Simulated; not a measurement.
**VRhO4: one candidate structure**

Where does VRhO4 go from the start given, structure listed in a database for this formula (Cmmm, No. 65)?

Program: an electronic-structure code. Level of theory: DFT PBE, scalar-relativistic, plane waves, PAW. These are calculated values, not measurements.

## Step 1: The system as given

Symmetry: Cmmm, No. 65, orthorhombic system. Conventional cell: a = 6.471 Å, b = 6.484 Å, c = 3.027 Å, α = 90.00°, β = 90.00°, γ = 90.00°. V (site symmetry mmm) is surrounded by 6 O at 1.94 to 1.95 Å. Around Rh (site symmetry mmm) lie 6 O at 2.00 Å. Around O (site symmetry m2m) lie 1 V at 1.94 Å and 2 Rh at 2.00 Å. O (site symmetry 2mm) has 2 V at 1.95 Å and 1 Rh at 2.00 Å as nearest neighbours.

As a file:

```cif
data_structure
_symmetry_space_group_name_H-M 'P 1'
_symmetry_Int_Tables_number 1
_cell_length_a 4.5804
_cell_length_b 4.5804
_cell_length_c 3.0269
_cell_angle_alpha 90.000
_cell_angle_beta 90.000
_cell_angle_gamma 90.111
_cell_volume 63.50
loop_
_atom_site_label
_atom_site_type_symbol
_atom_site_fract_x
_atom_site_fract_y
_atom_site_fract_z
_atom_site_occupancy
V1 V 0.00000 0.00000 0.00000 1
Rh1 Rh 0.50000 0.50000 0.50000 1
O1 O 0.70101 0.29899 0.00000 1
O2 O 0.19073 0.19073 0.50000 1
O3 O 0.80927 0.80927 0.50000 1
O4 O 0.29899 0.70101 0.00000 1
```

## Step 2: Quick check of gap, pressure and forces

Input file input.yaml:

```yaml
crystal:
  lattice:
    - [3.235657, -3.241941, 0.0]
    - [3.235657, 3.241941, 0.0]
    - [0.0, 0.0, 3.026939]
  atoms:
    - { symbol: V, position: [0.0, 0.0, 0.0], spin: 2.0 }
    - { symbol: Rh, position: [0.5, 0.5, 0.5], spin: 1.0 }
    - { symbol: O, position: [0.701007, 0.298993, 0.0] }
    - { symbol: O, position: [0.190732, 0.190732, 0.5] }
    - { symbol: O, position: [0.809268, 0.809268, 0.5] }
    - { symbol: O, position: [0.298993, 0.701007, 0.0] }
basis:
  ecutwfc: 420
kpoints:
  mp_grid: { grid: [4, 4, 6] }
hamiltonian:
  xc: pbe
scf:
  occupations: { method: gaussian, width: 0.1 }
  lower_state_search: "off"
output:
  forces: true
  stress: true
  eigenvalues: true
  populations: true
magnetization:
  spin_polarized: true
```

The run is started by

```bash
$ dft run input.yaml --threads 1 --pin off --max-ram 2560MiB --backend cpu --events-out ev --progress --plain --runs-dir out
```

Output, cut to the lines that bear on the results:

```text
[...]
SCF converged after 51 iterations
Stability not told: the lowest value that the SCF's own minimisation read on its close, 9.7e-2 (residual 1.2e-5), is positive but too near zero to vouch for directions that it does not look along: no lower mode is shown, and none is ruled out
Magnetization: -0.0000 μB (27.0000 up, 27.0000 down)
Absolute magnetization: 0.0001 μB (∫|ρ↑−ρ↓|, with the PAW one-centre terms)
Spin contamination: 0.0000 ħ² per cell (⟨S²⟩ above its minimum at these occupations)
[...]
  atom   4  O     -0.41291302    -0.00000000     0.00000000
  atom   5  O      0.41291302     0.00000000     0.00000000
  atom   6  O      0.00000000     0.57873008     0.00000000
[...]
--- Stress (GPa, compression-positive) ---
       -3.041120      -0.000000       0.000000
       -0.000000      -8.376507      -0.000000
        0.000000      -0.000000     -10.253578
  P = ⅓ Tr σ = -7.2237 GPa (-72.237 kbar)
--- Band table (eV; the first three rows and the last of 56) ---
[...]
--- Löwdin populations: 6 sites ---
  site symbol       q [e]    m [muB]
     0      V     11.6078     0.0000
     1     Rh     15.7654    -0.0000
     2      O      6.6068    -0.0000
     3      O      6.6151    -0.0000
     4      O      6.6151    -0.0000
     5      O      6.6068    -0.0000
  spilling = 0.003391 (of n_electrons = 54.000000)
```

Run time: 96 s. Hardware: 1 thread of Arm Neoverse V2, shared host; peak memory 0.57 GiB.

Per atom:

| atom | Löwdin electrons |
| --- | --- |
| V1 | 11.61 |
| Rh2 | 15.77 |
| O3 | 6.61 |
| O4 | 6.61 |
| O5 | 6.61 |
| O6 | 6.61 |

The Löwdin counts miss 0.18 of the 54 electrons, which the atomic orbitals do not span, so they are no charges.

Read-out: pressure -7.2 GPa, largest force 0.58 eV/Å, gap on this mesh none (metal). With stress or forces this large, a rough relaxation on a coarse mesh goes ahead of the careful one.

## Step 3: A loose first relaxation

input.yaml, as its differences from that of step 2:

```diff
@@ -6,4 +6,4 @@
   atoms:
-    - { symbol: V, position: [0.0, 0.0, 0.0], spin: 2.0 }
-    - { symbol: Rh, position: [0.5, 0.5, 0.5], spin: 1.0 }
+    - { symbol: V, position: [0.0, 0.0, 0.0] }
+    - { symbol: Rh, position: [0.5, 0.5, 0.5] }
     - { symbol: O, position: [0.701007, 0.298993, 0.0] }
@@ -25,4 +25,6 @@
   eigenvalues: true
-  populations: true
-magnetization:
-  spin_polarized: true
+relax:
+  adjacent_minimum: "off"
+  f_tol: 0.04
+  max_steps: 70
+  cell: { stress_tol: 0.4 }
```

The run is started by

```bash
$ dft run input.yaml --threads 1 --pin off --max-ram 2560MiB --backend cpu --events-out ev --progress --plain --runs-dir out
```

Output:

```text
Warning: RAYON_NUM_THREADS=1 ignored (pool sized by the plan → 1); use --threads N
Engine: dft, aarch64-unknown-linux-gnu
Pseudopotentials: kind: paw
Pseudopotential: V, paw, valence charge 13, recommended cutoff 420 eV (normal), V.paw
Pseudopotential: Rh, paw, valence charge 17, recommended cutoff 420 eV (normal), Rh.paw
Pseudopotential: O, paw, valence charge 6, recommended cutoff 420 eV (normal), O.paw
Functional definition: PBE
  parameter kappa = 0.804
  parameter beta = 0.06672455060314922
  exchange = pbe_x(kappa = kappa, mu = beta*pi^2/3)
  correlation = pbe_c(beta = beta)
Crystal: 6 atoms, lattice volume = 63.504 Å³
Basis set: ecut = 420 eV, 1227 PW (Γ), exchange–correlation on 64×64×48 points (8 copies of the dense FFT grid, shifted against one another)
Bands: 33, of which v1, the nominal top of the filled ones, is band 27 counted from 1 (26 counted from 0)
Symmetry: 8 space group operations
Space group: Cmmm (ITA 65), of the structure as read, at distance tolerance 4.0e-5 Å
k-points: 28 of 96
Non-local potential: V, projectors of the file, l = 0: 3, l = 1: 2, l = 2: 3, l = 3: 1
Non-local potential: Rh, projectors of the file, l = 0: 3, l = 1: 2, l = 2: 2, l = 3: 1
Non-local potential: O, projectors of the file, l = 0: 2, l = 1: 2, l = 2: 1
PAW form: soft (Blöchl's): semilocal exchange-correlation on the pseudo side does not see the compensation charge
PAW one-centre angular grid: V, 590 points (default); XC on 64 Gauss nodes
PAW one-centre angular grid: Rh, 590 points (default); XC on 64 Gauss nodes
PAW one-centre angular grid: O, 110 points (default); XC on 64 Gauss nodes
Initial density: superposition of atomic densities (neutral atoms: chi_scale 0, normalization atom), corrected by the library's trained network
Initial wavefunctions: pseudopotential atomic-orbital guess
Functional: x = pbe(κ = 0.804, μ = 0.2195149727645171), c = pbe(β = 0.06672455060314922)
SCF iter   1: F=—  HF=-11584.613172 eV  |F-HF|=—  |Δ(HF+E_count)|=         —  Δρ=1.06e-2  dr2=3.86e-2  ethr=1.77e-3  ⟨swp⟩=5.9  Hψ=3441  notcnv=0
preconditioner: auto → LDOS  [metal: Δε(μ)=0.029 eV  Ē_g=8.652 eV  σ=0.100 eV  W_gap=0.16  n_scr=18 (ndim 8)  ℏωp=28.7 eV  f_vac=0.041  D(μ)=3.08/eV (n_scr^D=30)  β→1.0]
SCF iter   2: F=—  HF=-11584.610324 eV  |F-HF|=—  |Δ(HF+E_count)|=   2.85e-3  Δρ=7.69e-3  dr2=2.52e-2  ethr=7.14e-5  ⟨swp⟩=2.0  Hψ=1992  notcnv=0  defer=23
SCF iter   3: F=—  HF=-11584.605390 eV  |F-HF|=—  |Δ(HF+E_count)|=   4.93e-3  Δρ=1.70e-3  dr2=9.80e-4  ethr=4.66e-5  ⟨swp⟩=2.0  Hψ=1279  notcnv=0  defer=23
SCF iter   4: F=—  HF=-11584.605390 eV  |F-HF|=—  |Δ(HF+E_count)|=   6.39e-8  Δρ=7.45e-4  dr2=3.16e-4  ethr=1.81e-6  ⟨swp⟩=1.4  Hψ=919  notcnv=0  defer=23
SCF iter   5: F=—  HF=-11584.605379 eV  |F-HF|=—  |Δ(HF+E_count)|=   1.15e-5  Δρ=3.26e-4  dr2=7.85e-5  ethr=5.85e-7  ⟨swp⟩=2.1  Hψ=1125  notcnv=0  defer=23
SCF iter   6: F=—  HF=-11584.605436 eV  |F-HF|=—  |Δ(HF+E_count)|=   5.70e-5  Δρ=1.10e-4  dr2=2.57e-6  ethr=1.45e-7  ⟨swp⟩=1.8  Hψ=1018  notcnv=0  defer=23
SCF iter   7: F=—  HF=-11584.605436 eV  |F-HF|=—  |Δ(HF+E_count)|=   2.76e-7  Δρ=4.18e-5  dr2=1.67e-6  ethr=4.77e-9  ⟨swp⟩=2.1  Hψ=1522  notcnv=0  defer=23
SCF iter   8: F=—  HF=-11584.605436 eV  |F-HF|=—  |Δ(HF+E_count)|=   2.38e-9  Δρ=1.22e-5  dr2=1.18e-7  ethr=3.09e-9  ⟨swp⟩=1.0  Hψ=902  notcnv=0  defer=23
SCF iter   9: F=-11584.605436 eV  HF=-11584.605436 eV  |F-HF|=2.33e-9  |Δ(HF+E_count)|=   1.03e-9  Δρ=2.04e-6  dr2=3.04e-9  ethr=1.85e-10  ⟨swp⟩=6.5  Hψ=2950  notcnv=0
SCF 1 converged in 9 iterations: F = -11584.605436 eV  dr2 = 3.04e-9
relax step   1: F+E_penalty+E_count = -11584.60543587 eV  Δ(F+E_penalty+E_count) = +0.000e0 eV  max|allowed force component| = 5.787e-1 eV/Å  Δτ_max = 0.0000 Å  P = -7.224 GPa  Ω = 63.504 Å³  (9 SCF iters, dr2 threshold 1.00e-7 eV, accepted)
Crystal: 6 atoms, lattice volume = 62.202 Å³
Basis set: ecut = 420 eV, 1209 PW (Γ), exchange–correlation on 64×64×48 points (8 copies of the dense FFT grid, shifted against one another)
Initial density: handed on by an earlier stage of this run
Initial wavefunctions: those handed on with the density
iter 1 solved again at ethr=7.41e-5 eV; its pass at ethr=3.10e-3 eV (dr2=4.00e-2 eV) is discarded
SCF iter   1: F=—  HF=-11584.684646 eV  |F-HF|=—  |Δ(HF+E_count)|=         —  Δρ=7.31e-3  dr2=4.07e-2  ethr=7.41e-5  ⟨swp⟩=1.0  Hψ=4848  notcnv=0
preconditioner: auto → LDOS  [metal: Δε(μ)=0.024 eV  Ē_g=8.835 eV  σ=0.100 eV  W_gap=0.14  n_scr=18 (ndim 8)  ℏωp=29.0 eV  f_vac=0.036  D(μ)=3.09/eV (n_scr^D=30)  β→1.0]
SCF iter   2: F=—  HF=-11584.680463 eV  |F-HF|=—  |Δ(HF+E_count)|=   4.18e-3  Δρ=3.00e-3  dr2=2.11e-3  ethr=7.41e-5  ⟨swp⟩=2.5  Hψ=1391  notcnv=0
SCF iter   3: F=—  HF=-11584.680805 eV  |F-HF|=—  |Δ(HF+E_count)|=   3.41e-4  Δρ=1.20e-3  dr2=8.27e-4  ethr=3.91e-6  ⟨swp⟩=2.0  Hψ=1615  notcnv=0
SCF iter   4: F=—  HF=-11584.680795 eV  |F-HF|=—  |Δ(HF+E_count)|=   9.25e-6  Δρ=5.68e-4  dr2=2.45e-4  ethr=1.53e-6  ⟨swp⟩=1.0  Hψ=924  notcnv=0
SCF iter   5: F=—  HF=-11584.680839 eV  |F-HF|=—  |Δ(HF+E_count)|=   4.37e-5  Δρ=2.65e-4  dr2=4.47e-5  ethr=4.54e-7  ⟨swp⟩=2.0  Hψ=963  notcnv=0
SCF iter   6: F=—  HF=-11584.680839 eV  |F-HF|=—  |Δ(HF+E_count)|=   2.33e-8  Δρ=8.89e-5  dr2=5.93e-6  ethr=8.28e-8  ⟨swp⟩=1.6  Hψ=962  notcnv=0
SCF iter   7: F=—  HF=-11584.680839 eV  |F-HF|=—  |Δ(HF+E_count)|=   1.11e-7  Δρ=2.86e-5  dr2=6.17e-7  ethr=1.10e-8  ⟨swp⟩=1.6  Hψ=960  notcnv=0
SCF iter   8: F=-11584.680839 eV  HF=-11584.680839 eV  |F-HF|=5.82e-8  |Δ(HF+E_count)|=   1.63e-8  Δρ=8.55e-6  dr2=6.48e-8  ethr=1.11e-9  ⟨swp⟩=3.8  Hψ=2675  notcnv=0
SCF 2 converged in 8 iterations: F = -11584.680839 eV  dr2 = 6.48e-8
relax step   2: F+E_penalty+E_count = -11584.68083893 eV  Δ(F+E_penalty+E_count) = -7.540e-2 eV  max|allowed force component| = 3.451e-1 eV/Å  Δτ_max = 0.0195 Å  P = -2.253 GPa  Ω = 62.202 Å³  energy of the carried Pulay correction = +6.691e-3 eV  (8 SCF iters, dr2 threshold 6.00e-7 eV, accepted)
Crystal: 6 atoms, lattice volume = 61.526 Å³
Basis set: ecut = 420 eV, 1181 PW (Γ), exchange–correlation on 64×64×48 points (8 copies of the dense FFT grid, shifted against one another)
iter 1 solved again at ethr=6.08e-6 eV; its pass at ethr=3.10e-3 eV (dr2=3.28e-3 eV) is discarded
SCF iter   1: F=—  HF=-11584.696363 eV  |F-HF|=—  |Δ(HF+E_count)|=         —  Δρ=3.13e-3  dr2=3.32e-3  ethr=6.08e-6  ⟨swp⟩=1.2  Hψ=4634  notcnv=0
preconditioner: auto → LDOS  [metal: Δε(μ)=0.018 eV  Ē_g=8.921 eV  σ=0.100 eV  W_gap=0.10  n_scr=18 (ndim 8)  ℏωp=29.2 eV  f_vac=0.036  D(μ)=2.92/eV (n_scr^D=30)  β→1.0]
SCF iter   2: F=—  HF=-11584.695948 eV  |F-HF|=—  |Δ(HF+E_count)|=   4.15e-4  Δρ=1.70e-3  dr2=9.70e-4  ethr=6.08e-6  ⟨swp⟩=2.0  Hψ=1458  notcnv=0
SCF iter   3: F=—  HF=-11584.695701 eV  |F-HF|=—  |Δ(HF+E_count)|=   2.47e-4  Δρ=3.14e-4  dr2=5.36e-5  ethr=1.80e-6  ⟨swp⟩=2.0  Hψ=1454  notcnv=0
SCF iter   4: F=—  HF=-11584.695727 eV  |F-HF|=—  |Δ(HF+E_count)|=   2.65e-5  Δρ=9.87e-5  dr2=7.14e-6  ethr=9.93e-8  ⟨swp⟩=1.9  Hψ=1049  notcnv=0
SCF iter   5: F=—  HF=-11584.695727 eV  |F-HF|=—  |Δ(HF+E_count)|=   4.35e-7  Δρ=4.31e-5  dr2=1.14e-6  ethr=1.32e-8  ⟨swp⟩=1.4  Hψ=939  notcnv=0
SCF iter   6: F=-11584.695727 eV  HF=-11584.695727 eV  |F-HF|=3.88e-7  |Δ(HF+E_count)|=   4.97e-8  Δρ=2.56e-5  dr2=4.71e-7  ethr=1.11e-9  ⟨swp⟩=4.3  Hψ=3052  notcnv=0
SCF 3 converged in 6 iterations: F = -11584.695727 eV  dr2 = 4.71e-7
relax step   3: F+E_penalty+E_count = -11584.69572654 eV  Δ(F+E_penalty+E_count) = -1.489e-2 eV  max|allowed force component| = 4.974e-2 eV/Å  Δτ_max = 0.0133 Å  P = +0.519 GPa  Ω = 61.526 Å³  energy of the carried Pulay correction = +1.022e-2 eV  (6 SCF iters, dr2 threshold 6.00e-7 eV, accepted)
Crystal: 6 atoms, lattice volume = 61.623 Å³
Basis set: ecut = 420 eV, 1189 PW (Γ), exchange–correlation on 64×64×48 points (8 copies of the dense FFT grid, shifted against one another)
iter 1 solved again at ethr=9.91e-7 eV; its pass at ethr=3.10e-3 eV (dr2=5.35e-4 eV) is discarded
SCF iter   1: F=—  HF=-11584.695509 eV  |F-HF|=—  |Δ(HF+E_count)|=         —  Δρ=7.21e-4  dr2=5.26e-4  ethr=9.91e-7  ⟨swp⟩=1.0  Hψ=3683  notcnv=0
preconditioner: auto → LDOS  [metal: Δε(μ)=0.018 eV  Ē_g=8.901 eV  σ=0.100 eV  W_gap=0.10  n_scr=18 (ndim 8)  ℏωp=29.2 eV  f_vac=0.038  D(μ)=2.93/eV (n_scr^D=30)  β→1.0]
SCF iter   2: F=—  HF=-11584.695490 eV  |F-HF|=—  |Δ(HF+E_count)|=   1.86e-5  Δρ=4.03e-4  dr2=7.26e-5  ethr=9.75e-7  ⟨swp⟩=2.5  Hψ=1454  notcnv=0
SCF iter   3: F=—  HF=-11584.695495 eV  |F-HF|=—  |Δ(HF+E_count)|=   5.56e-6  Δρ=1.93e-4  dr2=3.43e-5  ethr=1.34e-7  ⟨swp⟩=2.4  Hψ=1435  notcnv=0
SCF iter   4: F=—  HF=-11584.695495 eV  |F-HF|=—  |Δ(HF+E_count)|=   8.78e-7  Δρ=9.11e-5  dr2=5.18e-6  ethr=6.35e-8  ⟨swp⟩=1.1  Hψ=927  notcnv=0
SCF iter   5: F=-11584.695494 eV  HF=-11584.695494 eV  |F-HF|=2.67e-7  |Δ(HF+E_count)|=   6.12e-7  Δρ=3.20e-5  dr2=4.47e-7  ethr=1.11e-9  ⟨swp⟩=2.9  Hψ=3386  notcnv=0
SCF 4 converged in 5 iterations: F = -11584.695494 eV  dr2 = 4.47e-7
relax step   4: F+E_penalty+E_count = -11584.69549372 eV  Δ(F+E_penalty+E_count) = +2.328e-4 eV  max|allowed force component| = 1.758e-2 eV/Å  Δτ_max = 0.0010 Å  P = +0.116 GPa  Ω = 61.623 Å³  energy of the carried Pulay correction = +9.707e-3 eV  (5 SCF iters, dr2 threshold 6.00e-7 eV, accepted)
Basis set: ecut = 420 eV, 1189 PW (Γ), exchange–correlation on 64×64×40 points (8 copies of the dense FFT grid, shifted against one another)
Initial wavefunctions: pseudopotential atomic-orbital guess (no wavefunctions were taken with the density)
iter 1 solved again at ethr=6.54e-8 eV; its pass at ethr=3.10e-3 eV (dr2=3.53e-5 eV) is discarded
SCF iter   1: F=—  HF=-11584.687768 eV  |F-HF|=—  |Δ(HF+E_count)|=         —  Δρ=2.80e-4  dr2=7.82e-6  ethr=6.54e-8  ⟨swp⟩=3.6  Hψ=6062  notcnv=0
preconditioner: auto → LDOS  [metal: Δε(μ)=0.019 eV  Ē_g=8.900 eV  σ=0.100 eV  W_gap=0.11  n_scr=18 (ndim 8)  ℏωp=29.2 eV  f_vac=0.038  D(μ)=2.94/eV (n_scr^D=30)  β→1.0]
SCF iter   2: F=—  HF=-11584.687781 eV  |F-HF|=—  |Δ(HF+E_count)|=   1.38e-5  Δρ=1.48e-4  dr2=1.44e-5  ethr=1.45e-8  ⟨swp⟩=2.0  Hψ=1456  notcnv=0
SCF iter   3: F=—  HF=-11584.687785 eV  |F-HF|=—  |Δ(HF+E_count)|=   3.86e-6  Δρ=3.77e-5  dr2=8.06e-7  ethr=1.45e-8  ⟨swp⟩=2.0  Hψ=1256  notcnv=0
SCF iter   4: F=—  HF=-11584.687780 eV  |F-HF|=—  |Δ(HF+E_count)|=   5.05e-6  Δρ=1.19e-5  dr2=1.09e-7  ethr=1.49e-9  ⟨swp⟩=2.0  Hψ=1079  notcnv=0
SCF iter   5: F=—  HF=-11584.687780 eV  |F-HF|=—  |Δ(HF+E_count)|=   6.51e-9  Δρ=5.50e-6  dr2=1.19e-8  ethr=2.02e-10  ⟨swp⟩=1.4  Hψ=943  notcnv=0
SCF iter   6: F=—  HF=-11584.687780 eV  |F-HF|=—  |Δ(HF+E_count)|=   1.05e-9  Δρ=2.75e-6  dr2=5.02e-9  ethr=7.11e-12  ⟨swp⟩=4.0  Hψ=2997  notcnv=0
SCF iter   7: F=-11584.687780 eV  HF=-11584.687780 eV  |F-HF|=7.28e-11  |Δ(HF+E_count)|=  1.31e-10  Δρ=6.62e-7  dr2=1.20e-10  ethr=7.11e-12  ⟨swp⟩=4.0  Hψ=2828  notcnv=0
SCF 5 converged in 7 iterations: F = -11584.687780 eV  dr2 = 1.20e-10
relax step   5: F+E_penalty+E_count = -11584.68778013 eV  Δ(F+E_penalty+E_count) = +7.714e-3 eV  max|allowed force component| = 1.763e-2 eV/Å  Δτ_max = 0.0000 Å  P = -0.107 GPa  Ω = 61.623 Å³  stress off target by 1.55e-1 GPa  SCF on the basis re-selected at this cell (its energy is not comparable with the rows above)  (7 SCF iters)
basis re-selected at this cell: Δ(F+E_penalty+E_count) = +7.714e-3 eV, ΔP = -0.223 GPa vs the last step (what re-selecting the basis moved, of the pressure what is left beyond the Pulay correction that the steps carried, after the strain that the cell walked since its last selection, with what the two solves' SCF thresholds leave and, on support functions, any second-order correction that the steps lacked; it is no measure of the basis error at this ecutwfc). The dense FFT grid was sized anew with the basis: this SCF ran on 32×32×20 points, the steps before it on 32×32×24, so part of this shift can come from that change (see relax.cell in the input reference). This SCF's stress stands 1.55e-1 GPa from its target on what of the cell is left free (relax.cell.stress_tol is 4.00e-1 GPa) and its largest allowed force component is 1.76e-2 eV/Å (relax.f_tol is 4.00e-2 eV/Å): within both
SCF converged after 7 iterations
Free energy (F): -11584.687780 eV
Harris-Foulkes:  -11584.687780 eV  (|F-HF|=7.28e-11)
Internal energy: -11584.673081 eV  (E = F + TS)
E sigma→0 (E₀):  -11584.680431 eV
Entropy (-TS):   -0.014699 eV (-2.450 meV/atom)
Fermi energy:    11.419784 eV
--- Per-component energies (eV) ---
  E_band       = -459.907091
  E_kinetic    = 1602.667777
  E_local      = -4585.932656  (includes V_loc(G=0)·N_el)
  E_nonlocal   = 494.393119
  E_hartree    = 1723.946652
  E_xc         = -644.411761
  E_vxc        = -816.536929  (∫ρ·V_xc dr)
  E_paw        = -5326.277930  (= ΣΔE_a)
  E_vpaw       = -602.402920  (= ΣTr[D̂ρ^β])
  E_aug_tail   = 0.011293  (compensation charges beyond the density's cutoff)
  E_ewald      = -4849.069575
  E_smearing   = -0.014699  (= −TS)
  E_closure    = -0.000000  (closes the sum)
  Σ components = -11584.687780   (vs F -11584.687780, Δ=0.00e0)
--- Forces (eV/Å), atoms counted from 1 ---
  atom   1  V      0.00000000     0.00000000     0.00000000
  atom   2  Rh     0.00000000    -0.00000000     0.00000000
  atom   3  O      0.00000000    -0.01762713     0.00000000
  atom   4  O     -0.00637727    -0.00000000     0.00000000
  atom   5  O      0.00637727     0.00000000    -0.00000000
  atom   6  O      0.00000000     0.01762713    -0.00000000
  max |Σ_I F_I| component: 3.47e-18 eV/Å
--- Stress (GPa, compression-positive) ---
       -0.048146      -0.000000       0.000000
       -0.000000      -0.119346      -0.000000
        0.000000      -0.000000      -0.154978
  P = ⅓ Tr σ = -0.1075 GPa (-1.075 kbar)
--- Band table (eV; the first three rows and the last of 28) ---
  k-point 0: bands = ["-67.8759", "-54.3029", "-35.8164", "-35.7578", "-35.6172", "-28.1342", "-28.0736", "-28.0363", "-8.4004", "-7.1226", "-6.5144", "-6.4813", "3.6426", "3.8479", "4.7914", "5.1467", "5.8415", "7.2523", "7.4687", "7.8176", "9.2492", "9.4225", "9.5865", "9.5907", "9.8334", "9.9021", "10.5356", "10.8988", "11.2412", "12.8115", "13.3646", "15.0535", "15.6727"]
  k-point 1: bands = ["-67.8729", "-54.2975", "-35.8131", "-35.7507", "-35.6613", "-28.1987", "-28.0609", "-28.0316", "-8.1516", "-7.0107", "-6.6196", "-6.5771", "3.9744", "4.1708", "5.0486", "5.1008", "5.6763", "6.9299", "7.7413", "7.8138", "8.0089", "8.5516", "8.7512", "9.9719", "10.1400", "10.1639", "10.7934", "11.1949", "11.8643", "13.1780", "13.2412", "14.6669", "15.2573"]
  k-point 2: bands = ["-67.8672", "-54.2868", "-35.8066", "-35.7488", "-35.7365", "-28.3259", "-28.0353", "-28.0223", "-7.5610", "-6.8563", "-6.8275", "-6.7674", "4.4351", "5.0201", "5.2599", "5.6499", "5.8514", "5.9837", "6.6388", "7.3544", "7.5303", "8.1937", "8.4286", "8.8346", "10.4994", "10.5243", "11.5585", "11.7041", "12.6707", "12.7133", "13.6258", "14.2482", "14.8606"]
  k-point 27: bands = ["-67.8642", "-54.2814", "-35.8037", "-35.7919", "-35.7296", "-28.3883", "-28.0231", "-28.0185", "-7.0289", "-6.9588", "-6.9230", "-6.8651", "4.7891", "4.8604", "5.0414", "5.1620", "5.3936", "6.1912", "6.2657", "7.0869", "8.1128", "8.5736", "9.1825", "9.3766", "10.4934", "10.6675", "11.0797", "11.9812", "12.0859", "12.4908", "14.0404", "14.1806", "14.8226"]
--- Relaxed structure (4 steps of the walk, 4 accepted, 1 SCFs on fresh bases) ---
  F+E_penalty+E_count = -11584.68778013 eV   max|allowed force component| = 1.763e-2 eV/Å   (the final SCF, on the basis selected at the relaxed cell)
  cell:  # Å, volume = 61.6233 Å³
    - [3.23614197832199, -3.214629738000967, -1.0532595916821189e-33]
    - [3.23614197832199, 3.214629738000967, -2.1487532879490523e-33]
    - [-1.4977325569208816e-33, -5.114208730949352e-34, 2.9618034130294544]
  atoms:
    - { symbol: V, position: [-1.7368171583171262e-34, -9.199751264811214e-35, -3.2944368572595385e-83] }
    - { symbol: Rh, position: [0.49999999999999994, 0.49999999999999994, 0.49999999999999994] }
    - { symbol: O, position: [0.706218560396976, 0.2937814396030241, 0.0] }
    - { symbol: O, position: [0.190275218103236, 0.190275218103236, 0.49999999999999994] }
    - { symbol: O, position: [0.809724781896764, 0.809724781896764, 0.49999999999999994] }
    - { symbol: O, position: [0.2937814396030241, 0.706218560396976, 0.0] }
```

Run time: 15 s. Hardware: 1 thread of Arm Neoverse V2, shared host; peak memory 0.37 GiB.

Step by step:

| step | E - E(step 1) (eV/cell) | largest force component (eV/Å) | pressure (GPa) | volume (Å³) |
| --- | --- | --- | --- | --- |
| 1 | 0.0000 | 0.5787 | -7.22 | 63.50 |
| 2 | -0.0754 | 0.3451 | -2.25 | 62.20 |
| 3 | -0.0903 | 0.0497 | 0.52 | 61.53 |
| 4 | -0.0901 | 0.0176 | 0.12 | 61.62 |
| 5 | -0.0823 | 0.0176 | -0.11 | 61.62 |

Step 1 is the start. Step 5 repeats the geometry before it on a plane-wave basis chosen anew for that cell, so its energy need not be comparable with the rows above.

Lengths and angles in the start's conventional setting:

|  | before | after | change |
| --- | --- | --- | --- |
| a (Å) | 6.471 | 6.472 | 0.0 % |
| b (Å) | 6.484 | 6.429 | -0.8 % |
| c (Å) | 3.027 | 2.962 | -2.2 % |
| volume (Å³/atom) | 10.58 | 10.27 | -3.0 % |
| shortest distance (Å) | 1.939 | 1.889 | -2.6 % |
| space group (0.01 Å) | Cmmm | Cmmm | same |

Forces and stress were held to the start's 8 operations: a distortion of lower symmetry was not tested.

(Continued in part 2 of 2.)
